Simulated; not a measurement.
# Cu(CNMe)(SH) (C₂H₄CuNS): single points with varied inputs

How do the results and run time of Cu(CNMe)(SH) (C₂H₄CuNS) respond when the settings are drawn wide?

Method: the settings change from run to run; program: unnamed code, Gaussian basis.

### Step 1. The molecule

The structure was relaxed beforehand with r2SCAN-D4/def2-SVP.

9 atoms, charge 0, spin multiplicity 1.

Atoms are counted from 1 here; the program's logs count them from 0.

Bond lengths: Cu1–C2 1.799 Å, Cu1–S8 2.140 Å, C2–N3 1.176 Å, N3–C4 1.407 Å, C4–H5 1.101 Å, C4–H6 1.101 Å, C4–H7 1.101 Å, S8–H9 1.355 Å. Angles: C2–Cu1–S8 178.9°, Cu1–C2–N3 179.7°, C2–N3–C4 179.8°, N3–C4–H5 109.9°, N3–C4–H6 110.1°, N3–C4–H7 110.1°, H5–C4–H6 108.9°, H5–C4–H7 108.8°, H6–C4–H7 108.9°, Cu1–S8–H9 92.2°.

### Step 2. SVWN5/def2-mTZVPP

Options: charge -1, multiplicity 2.

in.yaml

```yaml
crystal:
  periodic: [false, false, false]
  atoms:
    - {symbol: Cu, position_ang: [0.135402, 0.063983, -2.119262]}
    - {symbol: C, position_ang: [0.131371, 0.062058, -0.320448]}
    - {symbol: N, position_ang: [0.123728, 0.058556, 0.855218]}
    - {symbol: C, position_ang: [0.119929, 0.056485, 2.262424]}
    - {symbol: H, position_ang: [1.029246, 0.547587, 2.641107]}
    - {symbol: H, position_ang: [0.090563, -0.977252, 2.639775]}
    - {symbol: H, position_ang: [-0.760490, 0.599213, 2.639415]}
    - {symbol: S, position_ang: [0.176606, 0.083527, -4.259204]}
    - {symbol: H, position_ang: [-1.046355, -0.494148, -4.339035]}
basis:
  gaussian: {orbitals: def2-mTZVPP}
total_charge: -1
magnetization: {spin_polarized: true, initial_magnetization: 1}
hamiltonian: {xc: {name: SVWN5}}
output: {forces: true}
```

Started as:

```
> dft run in.yaml --threads 4 --pin off --events-out ev --progress --plain --max-ram 3916MiB
```

Log:

```text
Functional definition: SVWN5
  name "SVWN5"
  cite "Dirac, Proc. Camb. Phil. Soc. 26, 376 (1930) doi:10.1017/S0305004100016108"
  cite "Slater, Phys. Rev. 81, 385 (1951) doi:10.1103/PhysRev.81.385"
  cite "Vosko, Wilk & Nusair, Can. J. Phys. 58, 1200 (1980) doi:10.1139/p80-159"
  exchange = slater_x
  correlation = vwn5_c
1381 factors; their error is unknown
mean field evaluation 1: about -58902.1548 eV, gradient 1.7e2 eV
mean field evaluation 2: about -58354.9710 eV, gradient 4.0e2 eV
mean field evaluation 4: about -58357.3940 eV, gradient 2.4e2 eV
mean field evaluation 8: about -58963.6003 eV, gradient 5.5e-1 eV
mean field evaluation 16: about -58963.5516 eV, gradient 3.2e-5 eV
mean field evaluation 32: about -58962.9269 eV, gradient 5.4e0 eV
mean field -58963.55163089 eV, -2166.8705555044 hartree, gradient 3.7e-6 eV, S^2 0.751073; 8 other end points of the search recorded, 0 dependent functions left out
the calculation of the forces begins
reference -58963.55167554 eV, -2166.8705571452 hartree; 35, 34 occupied and 107, 108 virtual orbitals, 1381 factors
Total energy: -58963.55167554 eV, -2166.8705571452 hartree
Atom 0 at     0.135402     0.063983    -2.119262 Å, force     0.176488     0.083813     0.225215 eV/Å
Atom 1 at     0.131371     0.062058    -0.320448 Å, force     0.078773     0.049255    -4.472995 eV/Å
Atom 2 at     0.123728     0.058556     0.855218 Å, force    -0.340272    -0.221102     5.486246 eV/Å
Atom 3 at     0.119929     0.056485     2.262424 Å, force    -0.071431    -0.052143    -2.388000 eV/Å
Atom 4 at     1.029246     0.547587     2.641107 Å, force     0.505988     0.274442     0.643681 eV/Å
Atom 5 at     0.090563    -0.977252     2.639775 Å, force     0.003342    -0.200478     0.201632 eV/Å
Atom 6 at    -0.760490     0.599213     2.639415 Å, force    -0.203150     0.137067     0.253382 eV/Å
Atom 7 at     0.176606     0.083527    -4.259204 Å, force     0.078274     0.036865     0.280405 eV/Å
Atom 8 at    -1.046355    -0.494148    -4.339035 Å, force    -0.228012    -0.107719    -0.229564 eV/Å
Dipole moment:    -0.165197    -0.083006     0.980961 e Å
```

Run time: 4.1 s. Hardware: 4 threads of Arm Neoverse V1, shared host.

Largest force 5.501 eV/Å, ⟨S²⟩ 0.751.

### Step 3. B3LYP5/6-31G*

Set apart from the defaults: finite nuclei.

in.yaml: that of step 2 with these lines changed.

```diff
@@ -13,6 +13,5 @@
 basis:
-  gaussian: {orbitals: def2-mTZVPP}
-total_charge: -1
-magnetization: {spin_polarized: true, initial_magnetization: 1}
-hamiltonian: {xc: {name: SVWN5}}
+  gaussian: {orbitals: "6-31G*", nuclear_model: gaussian}
+hamiltonian: {xc: {name: B3LYP5}}
+scf: {omitted_lower_state_checks: [starts]}
 output: {forces: true}
```

The command is unchanged.

Log:

```text
Functional definition: B3LYP5
  name "B3LYP5"
  cite "Stephens, Devlin, Chabalowski & Frisch, J. Phys. Chem. 98, 11623 (1994) doi:10.1021/j100096a001"
  cite "Becke, Phys. Rev. A 38, 3098 (1988) doi:10.1103/PhysRevA.38.3098"
  cite "Lee, Yang & Parr, Phys. Rev. B 37, 785 (1988) doi:10.1103/PhysRevB.37.785"
  cite "Vosko, Wilk & Nusair, Can. J. Phys. 58, 1200 (1980) doi:10.1139/p80-159"
  parameter a0 = 0.2
  parameter ax = 0.72
  parameter ac = 0.81
  exchange = (1 - a0 - ax)*slater_x + ax*b88_x + a0*exact_x
  correlation = (1 - ac)*vwn5_c + ac*lyp_c
these checks for a lower state are left out or cut short: starts
1044 factors; integrals over basis functions are off by at most 1.3e-3 eV
mean field evaluation 1: about -59087.0158 eV, gradient 4.8e1 eV
mean field evaluation 2: about -59019.4917 eV, gradient 2.5e2 eV
mean field evaluation 4: about -59090.7476 eV, gradient 2.5e1 eV
mean field evaluation 8: about -59091.6931 eV, gradient 5.5e-1 eV
mean field evaluation 16: about -59091.9311 eV, gradient 6.3e-4 eV
mean field -59091.93114712 eV, -2171.5884157073 hartree, gradient 4.3e-5 eV, S^2 0.000000; 0 other end points of the search recorded, 0 dependent functions left out
the calculation of the forces begins
reference -59091.93139331 eV, -2171.5884247545 hartree; 34, 34 occupied and 74, 74 virtual orbitals, 1044 factors
Total energy: -59091.93139331 eV, -2171.5884247545 hartree
Atom 0 at     0.135402     0.063983    -2.119262 Å, force     0.092620     0.043817     0.570708 eV/Å
Atom 1 at     0.131371     0.062058    -0.320448 Å, force    -0.006189    -0.003043    -0.188971 eV/Å
Atom 2 at     0.123728     0.058556     0.855218 Å, force     0.006494     0.002978    -0.863449 eV/Å
Atom 3 at     0.119929     0.056485     2.262424 Å, force     0.000193     0.000408     0.510834 eV/Å
Atom 4 at     1.029246     0.547587     2.641107 Å, force    -0.153199    -0.082819    -0.073302 eV/Å
Atom 5 at     0.090563    -0.977252     2.639775 Å, force     0.004345     0.174469    -0.075047 eV/Å
Atom 6 at    -0.760490     0.599213     2.639415 Å, force     0.148150    -0.092126    -0.074677 eV/Å
Atom 7 at     0.176606     0.083527    -4.259204 Å, force    -0.055358    -0.026183     0.349647 eV/Å
Atom 8 at    -1.046355    -0.494148    -4.339035 Å, force    -0.037056    -0.017500    -0.155743 eV/Å
Dipole moment:    -0.161764    -0.076332     1.767121 e Å
Checks for a lower state left out: starts
```

Wall time 2.3 s (4 threads of Arm Neoverse V1, shared host).

Largest force 0.863 eV/Å, dipole 8.53 D.

### Step 4. SVWN5/def2-SVPD

in.yaml: that of step 3 with these lines changed.

```diff
@@ -13,4 +13,4 @@
 basis:
-  gaussian: {orbitals: "6-31G*", nuclear_model: gaussian}
-hamiltonian: {xc: {name: B3LYP5}}
+  gaussian: {orbitals: def2-SVPD}
+hamiltonian: {xc: {name: SVWN5}}
 scf: {omitted_lower_state_checks: [starts]}
```

Same command.

Log:

```text
Functional definition: SVWN5
  name "SVWN5"
  cite "Dirac, Proc. Camb. Phil. Soc. 26, 376 (1930) doi:10.1017/S0305004100016108"
  cite "Slater, Phys. Rev. 81, 385 (1951) doi:10.1103/PhysRev.81.385"
  cite "Vosko, Wilk & Nusair, Can. J. Phys. 58, 1200 (1980) doi:10.1139/p80-159"
  exchange = slater_x
  correlation = vwn5_c
these checks for a lower state are left out or cut short: starts
1439 factors; their error is unknown
mean field evaluation 1: about -58944.3400 eV, gradient 5.0e1 eV
mean field evaluation 2: about -58917.5658 eV, gradient 1.5e2 eV
mean field evaluation 4: about -58949.4775 eV, gradient 2.8e1 eV
mean field evaluation 8: about -58950.7209 eV, gradient 2.7e-1 eV
mean field evaluation 16: about -58950.6652 eV, gradient 1.3e-3 eV
mean field -58950.66519178 eV, -2166.3969876018 hartree, gradient 7.3e-5 eV, S^2 0.000000; 0 other end points of the search recorded, 0 dependent functions left out
the calculation of the forces begins
reference -58950.66525035 eV, -2166.3969897544 hartree; 34, 34 occupied and 119, 119 virtual orbitals, 1439 factors
Total energy: -58950.66525035 eV, -2166.3969897544 hartree
Atom 0 at     0.135402     0.063983    -2.119262 Å, force     0.017528     0.008200    -0.061716 eV/Å
Atom 1 at     0.131371     0.062058    -0.320448 Å, force    -0.009611    -0.004457    -0.353914 eV/Å
Atom 2 at     0.123728     0.058556     0.855218 Å, force     0.013165     0.006388     0.537006 eV/Å
Atom 3 at     0.119929     0.056485     2.262424 Å, force    -0.005860    -0.003421    -0.796997 eV/Å
Atom 4 at     1.029246     0.547587     2.641107 Å, force     0.226794     0.122720     0.078138 eV/Å
Atom 5 at     0.090563    -0.977252     2.639775 Å, force    -0.005899    -0.258161     0.079228 eV/Å
Atom 6 at    -0.760490     0.599213     2.639415 Å, force    -0.218928     0.136869     0.079213 eV/Å
Atom 7 at     0.176606     0.083527    -4.259204 Å, force     0.276094     0.130388     0.476027 eV/Å
Atom 8 at    -1.046355    -0.494148    -4.339035 Å, force    -0.293284    -0.138526    -0.036984 eV/Å
Dipole moment:    -0.118586    -0.055900     1.865066 e Å
Checks for a lower state left out: starts
```

It took 1.4 s on 4 threads of Arm Neoverse V1, shared host.

Largest force 0.797 eV/Å, dipole 8.98 D.

### Step 5. All runs side by side

| level | charge | multiplicity | geometry | functions | energy (eV) | time |
| --- | --- | --- | --- | --- | --- | --- |
| SVWN5/def2-mTZVPP | -1 | 2 | relaxed | 142 | -58963.552 | 4.1 s |
| B3LYP5/6-31G* | 0 | 1 | relaxed | 108 | -59091.931 | 2.3 s |
| SVWN5/def2-SVPD | 0 | 1 | relaxed | 153 | -58950.665 | 1.4 s |

### Step 6. What came out

| quantity | value |
| --- | --- |
| runs | 3 |
| quickest | SVWN5/def2-SVPD, 1.4 s |
| slowest | SVWN5/def2-mTZVPP, 4.1 s |
| spread of total energies, same state and geometry | 141.3 eV |
| dipole, same state and geometry | 8.53 to 8.98 D |

In words: SVWN5/def2-mTZVPP took 3 times as long as SVWN5/def2-SVPD. The jobs differ in tasks and options as well as level. Total energies at one charge and spin differ by 141 eV between levels, so only differences within one level mean anything. At the r2SCAN-D4/def2-SVP geometry and in the same state, the sound runs without point charges leave forces up to 0.86 eV/Å (B3LYP5/6-31G*).
